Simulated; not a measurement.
# Sn: convergence and cost, part 3 of 4

This session on Sn sets out to relax the cell with several choices of functional.

DFT r2SCAN, scalar-relativistic, plane waves, PAW for the base; runs at other levels say so in their headings and inputs. Steps at another level of theory say so in their titles or inputs.

### 5 Relaxing with functional PBE

input.yaml

```yaml
crystal:
  lattice:
    - [-1.59075, 1.59075, 2.91565]
    - [1.59075, -1.59075, 2.91565]
    - [1.59075, 1.59075, -2.91565]
  atoms:
    - { symbol: Sn, position: [0.0, 0.0, 0.0] }
basis:
  ecutwfc: 420
kpoints:
  mp_grid: { grid: [18, 18, 18] }
hamiltonian:
  xc: pbe
scf:
  occupations: { method: gaussian, width: 0.1 }
output:
  forces: true
  stress: true
  eigenvalues: true
relax:
  adjacent_minimum: "off"
  f_tol: 0.01
  max_steps: 60
  cell: { stress_tol: 0.05 }
```

Run with:

```bash
$ dft run input.yaml --threads 1 --pin off --max-ram 2560MiB --backend cpu --events-out ev --progress --plain --runs-dir out
```

What it wrote:

```text
Warning: RAYON_NUM_THREADS=1 ignored (pool sized by the plan → 1); use --threads N
Engine: dft, x86_64-unknown-linux-gnu
Pseudopotentials: kind: paw
Pseudopotential: Sn, paw, valence charge 14, recommended cutoff 420 eV (normal), Sn.paw
Functional definition: PBE
  parameter kappa = 0.804
  parameter beta = 0.06672455060314922
  exchange = pbe_x(kappa = kappa, mu = beta*pi^2/3)
  correlation = pbe_c(beta = beta)
Crystal: 1 atoms, lattice volume = 29.512 Å³
Basis set: ecut = 420 eV, 581 PW (Γ), exchange–correlation on 50×50×50 points (8 copies of the dense FFT grid, shifted against one another)
Bands: 11, of which v1, the nominal top of the filled ones, is band 7 counted from 1 (6 counted from 0)
Symmetry: 16 space group operations
Space group: I4/mmm (ITA 139), of the structure as read, at distance tolerance 3.1e-5 Å
k-points: 480 of 5832
Non-local potential: Sn, projectors of the file, l = 0: 2, l = 1: 2, l = 2: 2, l = 3: 2
PAW form: soft (Blöchl's): semilocal exchange-correlation on the pseudo side does not see the compensation charge
PAW one-centre angular grid: Sn, 590 points (default); XC on 64 Gauss nodes
Initial density: superposition of atomic densities (neutral atoms: chi_scale 0, normalization atom), corrected by the library's trained network
Initial wavefunctions: pseudopotential atomic-orbital guess
Functional: x = pbe(κ = 0.804, μ = 0.2195149727645171), c = pbe(β = 0.06672455060314922)
SCF iter   1: F=—  HF=-6024.109211 eV  |F-HF|=—  |Δ(HF+E_count)|=         —  Δρ=8.62e-4  dr2=1.59e-4  ethr=1.77e-3  ⟨swp⟩=5.0  Hψ=31122  notcnv=0
preconditioner: auto → Kerker (q_TF=auto, 2.409 Å⁻¹)  [metal: Δε(μ)=0.012 eV  Ē_g=22.823 eV  σ=0.100 eV  W_gap=0.07  n_scr=10 (ndim 8)  ℏωp=25.6 eV  f_vac=0.000  D(μ)=0.59/eV (n_scr^D=0)]
SCF iter   2: F=—  HF=-6024.108716 eV  |F-HF|=—  |Δ(HF+E_count)|=   4.95e-4  Δρ=5.54e-4  dr2=6.91e-5  ethr=1.14e-6  ⟨swp⟩=2.2  Hψ=12163  notcnv=0
SCF iter   3: F=—  HF=-6024.108752 eV  |F-HF|=—  |Δ(HF+E_count)|=   3.66e-5  Δρ=2.24e-4  dr2=1.21e-5  ethr=4.94e-7  ⟨swp⟩=3.0  Hψ=8544  notcnv=0
SCF iter   4: F=—  HF=-6024.108760 eV  |F-HF|=—  |Δ(HF+E_count)|=   7.92e-6  Δρ=5.56e-5  dr2=6.09e-7  ethr=8.63e-8  ⟨swp⟩=2.0  Hψ=6151  notcnv=0
iter 5 did not close the SCF: its close was put off for the readings that it lacked (scf_convergence_deferred on its scf_iter line)
SCF iter   5: F=-6024.108760 eV  HF=-6024.108760 eV  |F-HF|=1.12e-9  |Δ(HF+E_count)|=   4.36e-7  Δρ=8.11e-6  dr2=1.47e-8  ethr=4.35e-9  ⟨swp⟩=2.0  Hψ=8544  notcnv=0
SCF iter   6: F=-6024.108760 eV  HF=-6024.108760 eV  |F-HF|=1.20e-10  |Δ(HF+E_count)|=   5.85e-9  Δρ=9.99e-7  dr2=2.84e-10  ethr=1.05e-10  ⟨swp⟩=2.9  Hψ=18483  notcnv=0
SCF 1 converged in 6 iterations: F = -6024.108760 eV  dr2 = 2.84e-10
relax step   1: F+E_penalty+E_count = -6024.10875993 eV  Δ(F+E_penalty+E_count) = +0.000e0 eV  max|allowed force component| = 0.000e0 eV/Å  Δτ_max = 0.0000 Å  P = -1.634 GPa  Ω = 29.512 Å³  (6 SCF iters, dr2 threshold 1.00e-7 eV, accepted)
Crystal: 1 atoms, lattice volume = 28.411 Å³
Basis set: ecut = 420 eV, 557 PW (Γ), exchange–correlation on 50×50×50 points (8 copies of the dense FFT grid, shifted against one another)
Initial density: handed on by an earlier stage of this run
Initial wavefunctions: those handed on with the density
iter 1 solved again at ethr=8.69e-7 eV; its pass at ethr=3.10e-3 eV (dr2=1.22e-4 eV) is discarded
SCF iter   1: F=—  HF=-6024.125359 eV  |F-HF|=—  |Δ(HF+E_count)|=         —  Δρ=5.82e-4  dr2=1.38e-4  ethr=8.69e-7  ⟨swp⟩=2.0  Hψ=50458  notcnv=0
preconditioner: auto → Kerker (q_TF=auto, 2.425 Å⁻¹)  [metal: Δε(μ)=0.004 eV  Ē_g=22.963 eV  σ=0.100 eV  W_gap=0.02  n_scr=10 (ndim 8)  ℏωp=26.1 eV  f_vac=0.000  D(μ)=0.71/eV (n_scr^D=0)]
SCF iter   2: F=—  HF=-6024.125343 eV  |F-HF|=—  |Δ(HF+E_count)|=   1.58e-5  Δρ=3.96e-4  dr2=6.60e-5  ethr=8.69e-7  ⟨swp⟩=1.0  Hψ=5280  notcnv=0
SCF iter   3: F=—  HF=-6024.125329 eV  |F-HF|=—  |Δ(HF+E_count)|=   1.40e-5  Δρ=5.32e-5  dr2=1.01e-6  ethr=4.71e-7  ⟨swp⟩=1.6  Hψ=5741  notcnv=0
SCF iter   4: F=-6024.125329 eV  HF=-6024.125329 eV  |F-HF|=5.21e-9  |Δ(HF+E_count)|=   1.67e-7  Δρ=1.33e-5  dr2=4.91e-8  ethr=7.14e-10  ⟨swp⟩=6.4  Hψ=27556  notcnv=0
SCF 2 converged in 4 iterations: F = -6024.125329 eV  dr2 = 4.91e-8
relax step   2: F+E_penalty+E_count = -6024.12532941 eV  Δ(F+E_penalty+E_count) = -1.657e-2 eV  max|allowed force component| = 0.000e0 eV/Å  Δτ_max = 0.0000 Å  P = -0.271 GPa  Ω = 28.411 Å³  energy of the carried Pulay correction = +1.824e-4 eV  (4 SCF iters, dr2 threshold 1.00e-7 eV, accepted)
Crystal: 1 atoms, lattice volume = 27.818 Å³
Basis set: ecut = 420 eV, 541 PW (Γ), exchange–correlation on 50×50×50 points (8 copies of the dense FFT grid, shifted against one another)
iter 1 solved again at ethr=6.50e-6 eV; its pass at ethr=3.10e-3 eV (dr2=9.10e-4 eV) is discarded
SCF iter   1: F=—  HF=-6024.144780 eV  |F-HF|=—  |Δ(HF+E_count)|=         —  Δρ=1.64e-3  dr2=9.89e-4  ethr=6.50e-6  ⟨swp⟩=2.1  Hψ=48422  notcnv=0
preconditioner: auto → Kerker (q_TF=auto, 2.433 Å⁻¹)  [metal: Δε(μ)=0.031 eV  Ē_g=23.028 eV  σ=0.100 eV  W_gap=0.17  n_scr=10 (ndim 8)  ℏωp=26.3 eV  f_vac=0.000  D(μ)=0.43/eV (n_scr^D=0)]
SCF iter   2: F=—  HF=-6024.144660 eV  |F-HF|=—  |Δ(HF+E_count)|=   1.20e-4  Δρ=1.12e-3  dr2=4.71e-4  ethr=6.50e-6  ⟨swp⟩=1.0  Hψ=5280  notcnv=0
SCF iter   3: F=—  HF=-6024.144557 eV  |F-HF|=—  |Δ(HF+E_count)|=   1.04e-4  Δρ=1.19e-4  dr2=3.66e-6  ethr=3.36e-6  ⟨swp⟩=1.5  Hψ=5625  notcnv=0
SCF iter   4: F=—  HF=-6024.144559 eV  |F-HF|=—  |Δ(HF+E_count)|=   1.77e-6  Δρ=4.92e-5  dr2=5.28e-7  ethr=2.62e-8  ⟨swp⟩=2.8  Hψ=8786  notcnv=0
SCF iter   5: F=-6024.144559 eV  HF=-6024.144559 eV  |F-HF|=8.70e-9  |Δ(HF+E_count)|=   2.74e-7  Δρ=8.97e-6  dr2=2.81e-8  ethr=7.14e-10  ⟨swp⟩=5.8  Hψ=24821  notcnv=0
SCF 3 converged in 5 iterations: F = -6024.144559 eV  dr2 = 2.81e-8
relax step   3: F+E_penalty+E_count = -6024.14455878 eV  Δ(F+E_penalty+E_count) = -1.923e-2 eV  max|allowed force component| = 0.000e0 eV/Å  Δτ_max = 0.0000 Å  P = +0.432 GPa  Ω = 27.818 Å³  energy of the carried Pulay correction = +2.746e-4 eV  (5 SCF iters, dr2 threshold 1.00e-7 eV, accepted)
[... from here on, the SCF cycles and remarks between the steps are left out ...]
relax step   4: F+E_penalty+E_count = -6024.14925451 eV  Δ(F+E_penalty+E_count) = -4.696e-3 eV  max|allowed force component| = 0.000e0 eV/Å  Δτ_max = 0.0000 Å  P = +0.609 GPa  Ω = 27.675 Å³  energy of the carried Pulay correction = +2.868e-4 eV  (5 SCF iters, dr2 threshold 1.00e-7 eV, accepted)
relax step   5: F+E_penalty+E_count = -6024.14983199 eV  Δ(F+E_penalty+E_count) = -5.775e-4 eV  max|allowed force component| = 0.000e0 eV/Å  Δτ_max = 0.0000 Å  P = -0.107 GPa  Ω = 28.095 Å³  energy of the carried Pulay correction = +2.117e-4 eV  (3 SCF iters, dr2 threshold 1.00e-7 eV, accepted)
relax step   6: F+E_penalty+E_count = -6024.14988905 eV  Δ(F+E_penalty+E_count) = -5.705e-5 eV  max|allowed force component| = 0.000e0 eV/Å  Δτ_max = 0.0000 Å  P = +0.007 GPa  Ω = 28.028 Å³  energy of the carried Pulay correction = +2.231e-4 eV  (3 SCF iters, dr2 threshold 5.59e-8 eV, accepted)
relax step   7: F+E_penalty+E_count = -6024.15004967 eV  Δ(F+E_penalty+E_count) = -1.606e-4 eV  max|allowed force component| = 0.000e0 eV/Å  Δτ_max = 0.0000 Å  P = +0.136 GPa  Ω = 27.957 Å³  energy of the carried Pulay correction = +2.337e-4 eV  (5 SCF iters, accepted)
relax step   8: F+E_penalty+E_count = -6024.15058056 eV  Δ(F+E_penalty+E_count) = -5.309e-4 eV  max|allowed force component| = 0.000e0 eV/Å  Δτ_max = 0.0000 Å  P = +0.264 GPa  Ω = 27.865 Å³  energy of the carried Pulay correction = +2.466e-4 eV  (3 SCF iters, dr2 threshold 1.00e-7 eV, accepted)
relax step   9: F+E_penalty+E_count = -6024.15107183 eV  Δ(F+E_penalty+E_count) = -4.913e-4 eV  max|allowed force component| = 0.000e0 eV/Å  Δτ_max = 0.0000 Å  P = +0.534 GPa  Ω = 27.682 Å³  energy of the carried Pulay correction = +2.655e-4 eV  (4 SCF iters, dr2 threshold 1.00e-7 eV, accepted)
relax step  10: F+E_penalty+E_count = -6024.14848266 eV  Δ(F+E_penalty+E_count) = +2.589e-3 eV  max|allowed force component| = 0.000e0 eV/Å  Δτ_max = 0.0000 Å  P = +0.553 GPa  Ω = 27.620 Å³  energy of the carried Pulay correction = +2.622e-4 eV  (4 SCF iters, dr2 threshold 1.00e-7 eV, rejected (line search))
relax step  11: F+E_penalty+E_count = -6024.15163843 eV  Δ(F+E_penalty+E_count) = -5.666e-4 eV  max|allowed force component| = 0.000e0 eV/Å  Δτ_max = 0.0000 Å  P = -0.245 GPa  Ω = 28.120 Å³  energy of the carried Pulay correction = +1.838e-4 eV  (6 SCF iters, accepted)
relax step  12: F+E_penalty+E_count = -6024.15178244 eV  Δ(F+E_penalty+E_count) = -1.440e-4 eV  max|allowed force component| = 0.000e0 eV/Å  Δτ_max = 0.0000 Å  P = -0.001 GPa  Ω = 27.976 Å³  energy of the carried Pulay correction = +2.099e-4 eV  (3 SCF iters, dr2 threshold 1.00e-7 eV, accepted)
relax step  13: F+E_penalty+E_count = -6024.15173632 eV  Δ(F+E_penalty+E_count) = +4.612e-5 eV  max|allowed force component| = 0.000e0 eV/Å  Δτ_max = 0.0000 Å  P = -0.021 GPa  Ω = 27.993 Å³  energy of the carried Pulay correction = +2.081e-4 eV  (5 SCF iters, rejected (line search))
relax step  14: F+E_penalty+E_count = -6024.15178294 eV  Δ(F+E_penalty+E_count) = -4.958e-7 eV  max|allowed force component| = 0.000e0 eV/Å  Δτ_max = 0.0000 Å  P = -0.000 GPa  Ω = 27.975 Å³  energy of the carried Pulay correction = +2.100e-4 eV  (5 SCF iters, accepted)
Basis set: ecut = 420 eV, 535 PW (Γ), exchange–correlation on 48×48×48 points (8 copies of the dense FFT grid, shifted against one another)
Initial wavefunctions: pseudopotential atomic-orbital guess (no wavefunctions were taken with the density)
iter 1 solved again at ethr=7.51e-8 eV; its pass at ethr=3.10e-3 eV (dr2=1.05e-5 eV) is discarded
SCF iter   1: F=—  HF=-6024.152115 eV  |F-HF|=—  |Δ(HF+E_count)|=         —  Δρ=9.75e-5  dr2=3.35e-7  ethr=7.51e-8  ⟨swp⟩=2.9  Hψ=44507  notcnv=0
preconditioner: auto → none  [metal: Δε(μ)=0.012 eV  Ē_g=22.963 eV  σ=0.100 eV  W_gap=0.07  n_scr=8 (ndim 8)  ℏωp=26.3 eV  f_vac=0.000  D(μ)=0.47/eV (n_scr^D=0)]
SCF iter   2: F=—  HF=-6024.152116 eV  |F-HF|=—  |Δ(HF+E_count)|=   9.12e-7  Δρ=4.91e-5  dr2=8.35e-8  ethr=2.39e-9  ⟨swp⟩=2.2  Hψ=6691  notcnv=0
SCF iter   3: F=—  HF=-6024.152116 eV  |F-HF|=—  |Δ(HF+E_count)|=   5.03e-7  Δρ=3.36e-6  dr2=1.38e-9  ethr=5.97e-10  ⟨swp⟩=2.3  Hψ=8112  notcnv=0
SCF iter   4: F=—  HF=-6024.152116 eV  |F-HF|=—  |Δ(HF+E_count)|=   1.01e-9  Δρ=8.94e-7  dr2=5.59e-11  ethr=9.84e-12  ⟨swp⟩=2.0  Hψ=8633  notcnv=0
SCF iter   5: F=-6024.152116 eV  HF=-6024.152116 eV  |F-HF|=0.00e0  |Δ(HF+E_count)|=  2.08e-10  Δρ=5.64e-8  dr2=8.54e-13  ethr=1.00e-12  ⟨swp⟩=5.8  Hψ=19069  notcnv=0
SCF 15 converged in 5 iterations: F = -6024.152116 eV  dr2 = 8.54e-13
relax step  15: F+E_penalty+E_count = -6024.15211619 eV  Δ(F+E_penalty+E_count) = -3.332e-4 eV  max|allowed force component| = 0.000e0 eV/Å  Δτ_max = 0.0000 Å  P = -0.000 GPa  Ω = 27.975 Å³  stress off target by 2.21e-2 GPa  SCF on the basis re-selected at this cell (its energy is not comparable with the rows above)  (5 SCF iters)
basis re-selected at this cell: Δ(F+E_penalty+E_count) = -3.332e-4 eV, ΔP = +0.000 GPa vs the last step (what re-selecting the basis moved, of the pressure what is left beyond the Pulay correction that the steps carried, after the strain that the cell walked since its last selection, with what the two solves' SCF thresholds leave and, on support functions, any second-order correction that the steps lacked; it is no measure of the basis error at this ecutwfc). The dense FFT grid was sized anew with the basis: this SCF ran on 24×24×24 points, the steps before it on 25×25×25, so part of this shift can come from that change (see relax.cell in the input reference). This SCF's stress stands 2.21e-2 GPa from its target on what of the cell is left free (relax.cell.stress_tol is 5.00e-2 GPa) and its largest allowed force component is 0.00e0 eV/Å (relax.f_tol is 1.00e-2 eV/Å): within both
SCF converged after 5 iterations
Free energy (F): -6024.152116 eV
Harris-Foulkes:  -6024.152116 eV  (|F-HF|=0.00e0)
Internal energy: -6024.149762 eV  (E = F + TS)
E sigma→0 (E₀):  -6024.150939 eV
Entropy (-TS):   -0.002354 eV (-2.354 meV/atom)
Fermi energy:    10.511920 eV
--- Per-component energies (eV) ---
  E_band       = -86.239766
  E_kinetic    = 185.607894
  E_local      = -843.587544  (includes V_loc(G=0)·N_el)
  E_nonlocal   = -32.778514
  E_hartree    = 526.513753
  E_xc         = -382.846914
  E_vxc        = -96.211767  (∫ρ·V_xc dr)
  E_paw        = -4134.473318  (= ΣΔE_a)
  E_vpaw       = -352.297320  (= ΣTr[D̂ρ^β])
  E_aug_tail   = -0.000000  (compensation charges beyond the density's cutoff)
  E_ewald      = -1342.585120
  E_smearing   = -0.002354  (= −TS)
  E_closure    = 0.000000  (closes the sum)
  Σ components = -6024.152116   (vs F -6024.152116, Δ=0.00e0)
--- Forces (eV/Å), atoms counted from 1 ---
  atom   1  Sn    -0.00000000     0.00000000     0.00000000
  max |Σ_I F_I| component: 9.86e-32 eV/Å
--- Stress (GPa, compression-positive) ---
        0.010952       0.000000      -0.000000
        0.000000       0.010952       0.000000
        0.000000      -0.000000      -0.022055
  P = ⅓ Tr σ = -0.0001 GPa (-0.001 kbar)
--- Band table (eV; the first three rows and the last of 480) ---
  k-point 0: bands = ["-11.0759", "-11.0759", "-11.0429", "-11.0158", "-10.9762", "-0.4394", "17.8918", "18.0034", "18.0034", "21.1010", "22.0684"]
  k-point 1: bands = ["-11.0781", "-11.0706", "-11.0394", "-11.0165", "-10.9759", "-0.3600", "17.4851", "17.6335", "17.6578", "20.3892", "22.5925"]
  k-point 2: bands = ["-11.0844", "-11.0552", "-11.0295", "-11.0198", "-10.9742", "-0.1216", "16.6188", "16.7850", "16.8265", "19.4747", "21.7202"]
  k-point 479: bands = ["-11.1352", "-11.0909", "-10.9329", "-10.9011", "-10.9011", "6.1431", "7.3557", "12.0141", "12.0141", "15.2475", "15.8109"]
--- Relaxed structure (14 steps of the walk, 12 accepted, 1 SCFs on fresh bases) ---
  F+E_penalty+E_count = -6024.15211619 eV   max|allowed force component| = 0.000e0 eV/Å   (the final SCF, on the basis selected at the relaxed cell)
  cell:  # Å, volume = 27.9755 Å³
    - [-1.738754937458694, 1.738754937458694, 2.3133473853654087]
    - [1.738754937458694, -1.738754937458694, 2.3133473853654087]
    - [1.738754937458694, 1.738754937458694, -2.3133473853654087]
  atoms:
    - { symbol: Sn, position: [0.0, 0.0, 0.0] }
```

Run time: 4.5 min. Hardware: 1 thread of AMD EPYC (Zen 3), shared host; peak memory 0.48 GiB.

Relaxation path:

```
step  energy from step 1 (eV/cell)  largest force component (eV/Å)  pressure (GPa)  volume (Å³)
   1                        0.0000                          0.0000           -1.63        29.51
   2                       -0.0166                          0.0000           -0.27        28.41
   3                       -0.0358                          0.0000            0.43        27.82
   4                       -0.0405                          0.0000            0.61        27.67
   5                       -0.0411                          0.0000           -0.11        28.09
   6                       -0.0411                          0.0000            0.01        28.03
   7                       -0.0413                          0.0000            0.14        27.96
   8                       -0.0418                          0.0000            0.26        27.86
   9                       -0.0423                          0.0000            0.53        27.68
  10                       -0.0397                          0.0000            0.55        27.62
  11                       -0.0429                          0.0000           -0.24        28.12
  12                       -0.0430                          0.0000            0.00        27.98
  13                       -0.0430                          0.0000           -0.02        27.99
  14                       -0.0430                          0.0000            0.00        27.98
  15                       -0.0434                          0.0000            0.00        27.98
```

Step 1 is the start. Step 15 repeats the geometry before it on a plane-wave basis chosen anew for that cell, so its energy need not be comparable with the rows above. Steps 10, 13 were tried and not accepted.

Lengths and angles in the start's conventional setting:

|  | before | after | change |
| --- | --- | --- | --- |
| a (Å) | 3.182 | 3.478 | +9.3 % |
| b (Å) | 3.182 | 3.478 | +9.3 % |
| c (Å) | 5.831 | 4.627 | -20.7 % |
| volume (Å³/atom) | 29.51 | 27.98 | -5.2 % |
| shortest distance (Å) | 3.182 | 3.376 | +6.1 % |
| space group (0.01 Å) | I4/mmm | I4/mmm | same |

Forces and stress were held to the start's 16 operations: a distortion of lower symmetry was not tested.

Read-out: -6024.1509 eV/atom at zero smearing, volume 27.98 Å³/atom and no gap on the mesh.

[end of part 3 of 4]
